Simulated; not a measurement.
**BaTi2Bi2O: guest atoms put in**

Aim: for BaTi2Bi2O, relax the crystal and test it as a host for Zn.

Computed with an electronic-structure code (DFT r2SCAN, scalar-relativistic, plane waves, PAW, unless a step's input says otherwise).

## Step 1: The starting structure

The structure is tetragonal, space group P4/mmm (No. 123). The conventional cell has a = 4.115 Å, b = 4.115 Å, c = 8.707 Å, α = 90.00°, β = 90.00°, γ = 90.00°. Ba (site symmetry 4/mmm) has 8 Bi at 3.65 Å and 4 Ba at 4.12 Å as nearest neighbours. Ti (site symmetry mmm) has 2 O at 2.06 Å as nearest neighbours. Bi (site symmetry 4mm) is surrounded by 4 Ti at 2.98 Å. Around O (site symmetry 4/mmm) lie 4 Ti at 2.06 Å.

Coordinates:

```xyz
6
Lattice="4.1153 0.0000 0.0000 0.0000 4.1153 0.0000 0.0000 0.0000 8.7073" Properties=species:S:1:pos:R:3 pbc="T T T"
Ba    2.0577    2.0577    4.3536
Ti    0.0000    2.0577    0.0000
Ti    2.0577    0.0000    0.0000
Bi    0.0000    0.0000    2.1556
Bi    0.0000    0.0000    6.5517
O     2.0577    2.0577    0.0000
```

Source of the structure: the Materials Project (structure only).

## Step 2: Quick check of gap, pressure and forces

The input, input.yaml:

```yaml
crystal:
  lattice:
    - [4.115314, 0.0, 0.0]
    - [0.0, 4.115314, 0.0]
    - [0.0, 0.0, 8.707278]
  atoms:
    - { symbol: Ba, position: [0.5, 0.5, 0.5] }
    - { symbol: Ti, position: [0.0, 0.5, 0.0], spin: 1.0 }
    - { symbol: Ti, position: [0.5, 0.0, 0.0], spin: 1.0 }
    - { symbol: Bi, position: [0.0, 0.0, 0.247564] }
    - { symbol: Bi, position: [0.0, 0.0, 0.752436] }
    - { symbol: O, position: [0.5, 0.5, 0.0] }
basis:
  ecutwfc: 500
kpoints:
  mp_grid: { grid: [4, 4, 2] }
hamiltonian:
  xc: r2scan
scf:
  occupations: { method: gaussian, width: 0.1 }
  lower_state_search: "off"
output:
  forces: true
  stress: true
  eigenvalues: true
  populations: true
magnetization:
  spin_polarized: true
```

Command:

```bash
> dft run input.yaml --threads 2 --pin off --max-ram 5120MiB --backend cpu --events-out ev --progress --plain --runs-dir out
```

Log (excerpt; [...] marks lines left out):

```text
Warning: RAYON_NUM_THREADS=2 ignored (pool sized by the plan → 2); use --threads N
[...]
Pseudopotentials: kind: paw
Pseudopotential: Ba, paw, valence charge 10, recommended cutoff 500 eV (meta_gga), Ba.paw
Pseudopotential: Ti, paw, valence charge 12, recommended cutoff 500 eV (meta_gga), Ti.paw
Pseudopotential: Bi, paw, valence charge 15, recommended cutoff 500 eV (meta_gga), Bi.paw
Pseudopotential: O, paw, valence charge 6, recommended cutoff 500 eV (meta_gga), O.paw
Functional definition: r2SCAN
[...]
Crystal: 6 atoms, lattice volume = 147.465 Å³
Basis set: ecut = 500 eV, 3767 PW (Γ), exchange–correlation on 128×128×256 points (64 copies of the dense FFT grid, shifted against one another)
[...]
  atom   3  Ti    -0.00000000     0.00000000     0.00000000
  atom   4  Bi     0.00000000     0.00000000    -0.16139178
  atom   5  Bi     0.00000000     0.00000000     0.16139178
  atom   6  O      0.00000000    -0.00000000     0.00000000
[...]
--- Stress (GPa, compression-positive) ---
       -1.130176       0.000000       0.000000
        0.000000      -1.130176       0.000000
        0.000000       0.000000      -1.500032
  P = ⅓ Tr σ = -1.2535 GPa (-12.535 kbar)
--- Band table (eV; the first three rows and the last of 24) ---
[...]
--- Löwdin populations: 6 sites ---
  site symbol       q [e]    m [muB]
     0     Ba      8.3508     0.0056
     1     Ti     11.2381     0.5960
     2     Ti     11.2381     0.5960
     3     Bi     15.9552    -0.0921
     4     Bi     15.9552    -0.0921
     5      O      6.7404    -0.0182
  spilling = 0.007458 (of n_electrons = 70.000000)
```

Run time: 16 s. Hardware: 2 threads of Intel Xeon 6975P-C (Granite Rapids), shared host; peak memory 0.89 GiB.

Per atom:

| atom | moment in the atom's sphere (μB) | Löwdin electrons |
| --- | --- | --- |
| Ba1 | -0.01 | 8.35 |
| Ti2 | 0.36 | 11.24 |
| Ti3 | 0.36 | 11.24 |
| Bi4 | -0.04 | 15.96 |
| Bi5 | -0.04 | 15.96 |
| O6 | -0.01 | 6.74 |

The Löwdin counts miss 0.52 of the 70 electrons, which the atomic orbitals do not span, so they are no charges.

Read-out: pressure -1.3 GPa, largest force 0.16 eV/Å, gap on this mesh none (metal). The gap decides the next run's mesh: 8×8×4 points.

[end of part 1 of 3]
